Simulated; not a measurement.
# C: relaxation, part 2 of 2

Aim: relax the structure. Runs: cell and atoms relaxed (PAW); volume scaled by 0.985, atoms relaxed (PAW); volume scaled by 1.015, atoms relaxed (PAW).

DFT LDA. The steps go on from the part before.

### 4 Volume scaled by 0.985, atoms relaxed, PAW

input.yaml reads:

```yaml
crystal:
  lattice:
    - [2.10669182611, -1.21630127764, -0.01044137045]
    - [2.10669182611, 1.21630127764, -0.01044137045]
    - [-1.3828895703, 0.0, 3.32966530194]
  atoms:
    - { symbol: C, position: [0.83338354116, 0.83338354116, 0.00015094231] }
    - { symbol: C, position: [0.16661645884, 0.16661645884, 0.99984905769] }
kpoints:
  mp_grid: { grid: [10, 10, 6] }
scf:
  occupations: { method: fixed }
hamiltonian:
  xc: lda
  pseudopotentials: { kind: paw }
relax:
  f_tol: 0.002
  max_steps: 80
output:
  forces: true
  stress: true
```

On the command line:

```
$ dft run input.yaml --threads 1 --pin off --max-ram 3072MiB --backend cpu --events-out ev --progress --plain --runs-dir out
```

What it wrote, cut to the lines that bear on the results:

```text
Warning: output.stress: scf.convergence.dr2_threshold = 4e-9 eV (the default of a walk held to its f_tol) is looser than the 2e-10 eV advised for a printed stress (1e-10 eV for each atom of the cell: 2). What an SCF threshold leaves in a stress goes as its square root, and in the free [...]
Pseudopotentials: kind: paw
Pseudopotential: C, paw, valence charge 4, recommended cutoff 420 eV (normal), C.paw
Functional definition: SPW92
[...]
Crystal: 2 atoms, lattice volume = 17.029 Å³
Basis set: ecut = 420 eV, 303 PW (Γ)
Bands: 8, of which v1, the nominal top of the filled ones, is band 4 counted from 1 (3 counted from 0)
Symmetry: 4 space group operations
Space group: C2/m (ITA 12), of the structure as read, at distance tolerance 2.6e-5 Å
k-points: 172 of 600
[...]
SCF iter   1: F=—  HF=-485.966003 eV  |F-HF|=—  |Δ(HF+E_count)|=         —  Δρ=5.84e-3  dr2=2.02e-3  ethr=1.77e-3  ⟨swp⟩=3.9  Hψ=7756  notcnv=0  defer=266
[...]
relax step   1: F+E_penalty+E_count = -485.96584635 eV  Δ(F+E_penalty+E_count) = +0.000e0 eV  max|allowed force component| = 3.794e-3 eV/Å  Δτ_max = 0.0000 Å  (6 SCF iters, dr2 threshold 1.00e-7 eV, accepted)
[...]
relax step   2: F+E_penalty+E_count = -485.96584677 eV  Δ(F+E_penalty+E_count) = -4.123e-7 eV  max|allowed force component| = 3.707e-4 eV/Å  Δτ_max = 0.0001 Å  (3 SCF iters, accepted)
SCF converged after 3 iterations
Free energy (F): -485.965847 eV
[...]
E sigma→0 (E₀):  -485.965847 eV
Fermi energy:    6.621068 eV
[...]
--- Forces (eV/Å), atoms counted from 1 ---
  atom   1  C      0.00012388    -0.00000000     0.00037073
  atom   2  C     -0.00012388     0.00000000    -0.00037073
[...]
--- Stress (GPa, compression-positive) ---
        6.632368      -0.000000      -0.035902
       -0.000000       6.639904      -0.000000
       -0.035902      -0.000000       0.222420
  P = ⅓ Tr σ = 4.4982 GPa (44.982 kbar)
--- Relaxed structure (2 steps of the walk, 2 accepted, 0 SCFs on fresh bases) ---
  F+E_penalty+E_count = -485.96584677 eV   max|allowed force component| = 3.707e-4 eV/Å
  atoms:
    - { symbol: C, position: [0.8333717213350634, 0.8333717213350634, 0.0001147278273857721] }
    - { symbol: C, position: [0.1666282786649365, 0.1666282786649365, 0.9998852721726139] }
```

Wall time 2.4 s (1 thread of AMD EPYC 7R43 (Zen 3), shared host); peak memory 0.34 GiB.

Step by step:

| step | energy from step 1 (eV/cell) | largest force component (eV/Å) |
| --- | --- | --- |
| 1 | 0.0000 | 0.0038 |
| 2 | 0.0000 | 0.0004 |

Step 1 is the start.

### 5 Volume scaled by 1.015, atoms relaxed, PAW

Changes to input.yaml since step 4:

```diff
@@ -2,5 +2,5 @@
   lattice:
-    - [2.10669182611, -1.21630127764, -0.01044137045]
-    - [2.10669182611, 1.21630127764, -0.01044137045]
-    - [-1.3828895703, 0.0, 3.32966530194]
+    - [2.12786602707, -1.22852623023, -0.01054631588]
+    - [2.12786602707, 1.22852623023, -0.01054631588]
+    - [-1.39678888928, 0.0, 3.36313151725]
   atoms:
```

On the command line:

```
$ dft run input.yaml --threads 1 --pin off --max-ram 3072MiB --backend cpu --events-out ev --progress --plain --runs-dir out
```

What it wrote, cut to the lines that bear on the results:

```text
Warning: output.stress: scf.convergence.dr2_threshold = 4e-9 eV (the default of a walk held to its f_tol) is looser than the 2e-10 eV advised for a printed stress (1e-10 eV for each atom of the cell: 2). What an SCF threshold leaves in a stress goes as its square root, and in the free [...]
[... 3 set-up lines as earlier in the session ...]
[...]
Crystal: 2 atoms, lattice volume = 17.547 Å³
Basis set: ecut = 420 eV, 341 PW (Γ)
Bands: 8, of which v1, the nominal top of the filled ones, is band 4 counted from 1 (3 counted from 0)
[... 2 set-up lines as earlier in the session ...]
k-points: 172 of 600
[...]
SCF iter   1: F=—  HF=-485.966110 eV  |F-HF|=—  |Δ(HF+E_count)|=         —  Δρ=5.88e-3  dr2=2.04e-3  ethr=1.77e-3  ⟨swp⟩=3.9  Hψ=7762  notcnv=0  defer=271
[...]
relax step   1: F+E_penalty+E_count = -485.96590738 eV  Δ(F+E_penalty+E_count) = +0.000e0 eV  max|allowed force component| = 4.258e-3 eV/Å  Δτ_max = 0.0000 Å  (6 SCF iters, dr2 threshold 1.00e-7 eV, accepted)
[...]
relax step   2: F+E_penalty+E_count = -485.96590786 eV  Δ(F+E_penalty+E_count) = -4.780e-7 eV  max|allowed force component| = 1.219e-3 eV/Å  Δτ_max = 0.0002 Å  (3 SCF iters, accepted)
SCF converged after 3 iterations
Free energy (F): -485.965908 eV
[...]
E sigma→0 (E₀):  -485.965908 eV
Fermi energy:    6.282336 eV
[...]
--- Forces (eV/Å), atoms counted from 1 ---
  atom   1  C      0.00009653    -0.00000000     0.00121859
  atom   2  C     -0.00009653     0.00000000    -0.00121859
[...]
--- Stress (GPa, compression-positive) ---
       -6.376791      -0.000000       0.024580
       -0.000000      -6.370377      -0.000000
        0.024580      -0.000000      -0.013600
  P = ⅓ Tr σ = -4.2536 GPa (-42.536 kbar)
--- Relaxed structure (2 steps of the walk, 2 accepted, 0 SCFs on fresh bases) ---
  F+E_penalty+E_count = -485.96590786 eV   max|allowed force component| = 1.219e-3 eV/Å
  atoms:
    - { symbol: C, position: [0.8333681511434923, 0.8333681511434923, 0.00010412387753892978] }
    - { symbol: C, position: [0.16663184885650786, 0.16663184885650786, 0.9998958761224612] }
```

It took 2.5 s on 1 thread of AMD EPYC 7R43 (Zen 3), shared host; peak memory 0.34 GiB.

Step by step:

| step | energy from step 1 (eV/cell) | largest force component (eV/Å) |
| --- | --- | --- |
| 1 | 0.0000 | 0.0043 |
| 2 | 0.0000 | 0.0012 |

Step 1 is the start.

### 6 Results

This closing draws on all 2 parts. Changes of volume or cell count from the first structure of part 1.

| quantity | value |
| --- | --- |
| cell | a = 2.445 Å, b = 2.445 Å, c = 3.624 Å, α = 109.64°, β = 109.64°, γ = 60.00° |
| volume | 8.644 Å³/atom |

What this shows: The volume changes by -5.6 %. 
